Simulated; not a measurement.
**MnCoGe (P6_3/mmc): cell relaxations under several functionals, by script**

Wanted for MnCoGe (P6_3/mmc): cell relaxations under several functionals.

Computed with an electronic-structure code, driven from Python. The levels of theory stand in the script.

## 1. The structure

It takes space group P6_3/mmc (No. 194, hexagonal). Conventional cell: a = 4.091 Å, b = 4.091 Å, c = 5.144 Å, α = 90.00°, β = 90.00°, γ = 120.00°. Around Mn (site symmetry -3m) lie 2 Mn at 2.57 Å and 6 Co at 2.69 Å and 6 Ge at 2.69 Å. Co (site symmetry -6m2) is surrounded by 5 Ge at 2.36 to 2.57 Å and 6 Mn at 2.69 Å. Ge (site symmetry -6m2) is surrounded by 5 Co at 2.36 to 2.57 Å and 6 Mn at 2.69 Å.

Input file mncoge.xyz:

```xyz
6
Lattice="4.09113993 0.0 0.0 -2.04556996 3.54303111 0.0 0.0 0.0 5.143882" Properties=species:S:1:pos:R:3:initial_magmoms:R:1 pbc="T T T"
Mn    0.00000000    0.00000000    0.00000000  4.00
Mn    0.00000000    0.00000000    2.57194100  4.00
Co   -0.00000002    2.36202075    3.85791150  2.50
Co    2.04556998    1.18101036    1.28597050  2.50
Ge    2.04556998    1.18101036    3.85791150  0.00
Ge   -0.00000002    2.36202075    1.28597050  0.00
```

## 2. Script

Contents of mncoge.py:

```python
# -*- coding: utf-8 -*-
"""How the lattice of MnCoGe depends on the functional."""

import dft as az
import numpy as np

def edges_and_angles(cell):
    cell = np.asarray(cell)
    a, b, c = np.linalg.norm(cell, axis=1)
    cosines = cell[1] @ cell[2] / (b * c), cell[0] @ cell[2] / (a * c), cell[0] @ cell[1] / (a * b)
    return (a, b, c, *np.degrees(np.arccos(cosines)))

cell = az.Crystal.from_extxyz("mncoge.xyz")

model = (
    cell.calculation()
    .scf(max_iterations=100)
    .kpoints(9, 9, 7, center="gamma")
    .eigensolver("davidson")
    .occupations(az.OccupationsMethod.COLD)
    .mixing("anderson", preconditioner="resta")
    .spin("collinear")
    .relax(cell=True, force_tolerance=0.01)
)

levels = [("blyp", "d3bj"), ("pbesol", "d3bj"), ("pbesol", "none")]
print("level            a       b       c    alpha   beta  gamma  V/atom  steps")
for name, dispersion in levels:
    seen = []
    run = model.functional(name, dispersion=dispersion).session().plan()
    out = run.execute(on_event=lambda e: seen.append(e) if e["event"] == "relax_step" else None)
    cell = out.lattice.cell_ang
    label = name if dispersion == "none" else f"{name}+{dispersion}"
    print("{:13s} {:7.4f} {:7.4f} {:7.4f} {:6.2f} {:6.2f} {:6.2f}".format(label, *edges_and_angles(cell)), f"{abs(np.linalg.det(cell)) / len(out.lattice.sites):7.3f} {len(seen):5d}")
```

## 3. The input behind the calls

The package turns the script's settings into the engine's input (first run):

```yaml
crystal:
  lattice:
    - [4.09113993, 0.0, 0.0]
    - [-2.04556996, 3.54303111, 0.0]
    - [0.0, 0.0, 5.143882]
  atoms:
    - { symbol: Mn, position: [0.0, 0.0, 0.0], spin: 4.0 }
    - { symbol: Mn, position: [0.0, 0.0, 0.5], spin: 4.0 }
    - { symbol: Co, position: [0.3333333290411725, 0.6666666694891088, 0.7500000000000001], spin: 2.5 }
    - { symbol: Co, position: [0.6666666685145209, 0.33333333051089126, 0.25], spin: 2.5 }
    - { symbol: Ge, position: [0.6666666685145209, 0.33333333051089126, 0.7500000000000001], spin: 0.0 }
    - { symbol: Ge, position: [0.3333333290411725, 0.6666666694891088, 0.25], spin: 0.0 }
kpoints:
  mp_grid:
    grid: [9, 9, 7]
    shift: [0.0, 0.0, 0.0]
hamiltonian:
  xc: blyp
  dispersion: d3bj
magnetization:
  spin_polarized: true
scf:
  max_iter: 100
  mixing:
    algorithm: anderson
    preconditioner: resta
  occupations:
    method: cold
  eigensolver:
    kind: davidson
relax:
  f_tol: 0.01
  cell: {}
```

## 4. The run

Run with:

```
> python mncoge.py
```

What it wrote:

```text
level            a       b       c    alpha   beta  gamma  V/atom  steps
DeckWarning: basis.ecutwfc = 420 eV, auto-derived from the records' recommended cutoffs: set by Mn (normal level)
blyp+d3bj      4.0454  4.0454  5.0518  90.00  90.00 120.00  11.933     5
pbesol+d3bj    3.9863  3.9863  4.9603  90.00  90.00 120.00  11.377     6
pbesol         4.0197  4.0197  5.0167  90.00  90.00 120.00  11.700     6
```

(Warnings from the package without file and line.)

Wall time 17 min (1 thread of Arm Neoverse V1, shared host); peak memory 0.68 GiB.

## 5. What changed from run to run

The engine's inputs for the other runs:

Run 2, against run 1:

```diff
@@ -18 +18 @@
-  xc: blyp
+  xc: pbesol
```

Run 3, against run 1:

```diff
@@ -18,2 +18,2 @@
-  xc: blyp
-  dispersion: d3bj
+  xc: pbesol
+  dispersion: none
```

## 6. Run by run

From the records of these 3 runs:

| run | functional | dispersion | energy (eV/atom) | final volume (Å³/atom) | pressure (GPa) | moment (μB/cell) | SCF cycles in all | CPU time (s) |
| --- | --- | --- | --- | --- | --- | --- | --- | --- |
| 1 | blyp | d3bj | -4449.4681 | 11.93 | -0.04 | 5.69 | 66 | 310 |
| 2 | pbesol | d3bj | -4405.7048 | 11.38 | -0.01 | 5.41 | 80 | 350 |
| 3 | pbesol | none | -4405.3001 | 11.70 | -0.01 | 5.58 | 80 | 360 |

Energies are free energies F = E - TS of the smeared occupations. Totals hang on method, basis and potentials, so only like runs compare.

## 7. How the relaxation of run 1 went

Relaxation path:

```csv
step,energy from step 1 (eV/cell),largest force component (eV/Å),pressure (GPa),volume (Å³)
1,0.0000,0.0000,-6.32,74.56
2,-0.0578,0.0000,-2.20,72.51
3,-0.0648,0.0000,0.37,71.44
4,-0.0649,0.0000,-0.01,71.60
5,-0.0634,0.0000,-0.04,71.60
```

Step 1 is the start. Step 5 repeats the geometry before it on a plane-wave basis chosen anew for that cell, so its energy need not be comparable with the rows above.

|  | before | after | change |
| --- | --- | --- | --- |
| a (Å) | 4.091 | 4.045 | -1.1 % |
| b (Å) | 4.091 | 4.045 | -1.1 % |
| c (Å) | 5.144 | 5.052 | -1.8 % |
| volume (Å³/atom) | 12.43 | 11.93 | -4.0 % |
| shortest distance (Å) | 2.362 | 2.336 | -1.1 % |
| space group (0.01 Å) | P6_3/mmc | P6_3/mmc | same |

The run keeps the 24 symmetry operations of the start, so it could not have lowered the symmetry.

## 8. How the relaxation of run 3 went

Step by step:

```csv
step,energy from step 1 (eV/cell),largest force component (eV/Å),pressure (GPa),volume (Å³)
1,0.0000,0.0000,-9.31,74.56
2,-0.1288,0.0000,-3.63,71.58
3,-0.1437,0.0000,1.32,69.72
4,-0.1458,0.0000,-0.05,70.22
5,-0.1458,0.0000,0.00,70.20
6,-0.1439,0.0000,-0.01,70.20
```

Step 1 is the start. Step 6 repeats the geometry before it on a plane-wave basis chosen anew for that cell, so its energy need not be comparable with the rows above.

|  | before | after | change |
| --- | --- | --- | --- |
| a (Å) | 4.091 | 4.020 | -1.7 % |
| b (Å) | 4.091 | 4.020 | -1.7 % |
| c (Å) | 5.144 | 5.017 | -2.5 % |
| volume (Å³/atom) | 12.43 | 11.70 | -5.9 % |
| shortest distance (Å) | 2.362 | 2.321 | -1.7 % |
| space group (0.01 Å) | P6_3/mmc | P6_3/mmc | same |

The run keeps the 24 symmetry operations of the start, so it could not have lowered the symmetry.

## 9. Outcome

| quantity | value |
| --- | --- |
| runs compared | 3 |
| relaxed volume | 11.38 (pbesol d3bj) to 11.93 Å³/atom (blyp d3bj) |

From smallest to largest: PBEsol+D3BJ (11.38 Å³ an atom, -8.4 % against the start), PBEsol (11.70 Å³ an atom, -5.9 % against the start) and BLYP+D3BJ (11.93 Å³ an atom, -4.0 % against the start). The spread is 4.9 % in volume. In run 1, the volume shrank by 4.0 % over 3 moves, and the space group stayed P6_3/mmc. In run 3, over 4 moves the cell shrank by 5.9 % in volume, and the space group stayed P6_3/mmc. Caveats:
- Forces vanish by symmetry, so the ions can't move, and the end may be a saddle.
- BLYP and dispersion corrections can be off by several per cent in the lattices of metals, and by several GPa in the pressure at a fixed cell.
- The structure comes from a database of computed cells and needn't be a stable or known phase.
